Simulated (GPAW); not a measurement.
Set up this calculation in GPAW 26.7.0, as an ASE script.

| Property | Result |
| --- | --- |
| Task | relaxation of cell and atoms |
| Functional | PBEsol |
| Potentials or basis | PAW data sets generated in the run's folder for this functional |
| Cutoff | 600 eV |
| Basis | pw |
| k mesh | 6 × 6 × 6 |
| Occupations | fermi-dirac, width 0.05 eV |
| Spin | no spin polarisation |
| Target pressure | 30 GPa |
| Maxiter | 150 |
| Optimizer | BFGS |
| Fmax | 0.02 eV/Å |
| Max steps | 60 |
| Target pressure | 30 GPa |
| Convergence | density=1e-05 forces=0.0001 |

The system is Sn3Se.

```
Sn Se
1.0
     0.00000    3.73314    3.73314
     3.73314    0.00000    3.73314
     3.73314    3.73314    0.00000
Sn Se
3 1
Direct
  0.50000 0.50000 0.50000
  0.75000 0.75000 0.75000
  0.25000 0.25000 0.25000
  0.00000 0.00000 0.00000
```

The cell comes from a database or a generator and needn't be the stable form of this composition.

These files were run (other wordings do the same):

run.py

```python
from ase import Atoms
from ase.filters import FrechetCellFilter
from ase.io import write
from ase.optimize import BFGS
from ase.units import GPa
from gpaw import GPAW, PW, setup_paths

setup_paths.insert(0, '.')

atoms = Atoms(['Sn', 'Sn', 'Sn', 'Se'],
              cell=[[0.0, 3.733138, 3.733138],
                    [3.733138, 0.0, 3.733138],
                    [3.733138, 3.733138, 0.0]],
              scaled_positions=[[0.5, 0.5, 0.5],
                                [0.75, 0.75, 0.75],
                                [0.25, 0.25, 0.25],
                                [0.0, 0.0, 0.0]],
              pbc=True)

calc = GPAW(mode=PW(600),
            xc='PBEsol',
            kpts={'size': (6, 6, 6), 'gamma': True},
            occupations={'name': 'fermi-dirac', 'width': 0.05},
            nbands=38,
            convergence={'density': 1e-05, 'forces': 0.0001},
            maxiter=150,
            txt='gpaw.txt')
atoms.calc = calc
opt = BFGS(FrechetCellFilter(atoms, scalar_pressure=30 * GPa), trajectory='relax.traj', logfile='-')
done = opt.run(fmax=0.02, steps=60)
calc.write('gs.gpw')
write('result.traj', atoms)
print('Converged:', done)
print('Cell:', atoms.cell.cellpar().round(4))
print('Volume:', round(atoms.get_volume(), 4))
print(atoms.get_scaled_positions().round(5))
```

Potentials or basis: PAW data sets generated in the run's folder for this functional, pw.

The run is started by

```sh
$ gpaw-setup -f PBEsol Se Sn
$ OMP_NUM_THREADS=1 python run.py
```

It gave:

| Item | Value |
| --- | --- |
| Relaxed volume | 18.65 Å³/atom |
| Relaxed cell | a = 4.725 Å, b = 4.725 Å, c = 4.725 Å, α = 60.00°, β = 60.00°, γ = 60.00° |
| Space group after relaxing (to 0.05 Å) | Fm-3m (No. 225) |
| Energy change on relaxing (the enthalpy is what falls) | +387.9 meV/atom |
| Ionic steps | 6 |
| Pressure after relaxing | 30.0 GPa |
| Band gap on the k mesh | none (metal or under the smearing width) |

Caveat: the real-space grid changes only in steps as the cell moves; the volume moved by over 15 % at a fixed basis, so the end points are rough.

Wall time 100 s on 1 thread of AMD EPYC 9R45 96-Core Processor (Zen 5), on a shared host, peak memory 0.26 GiB.
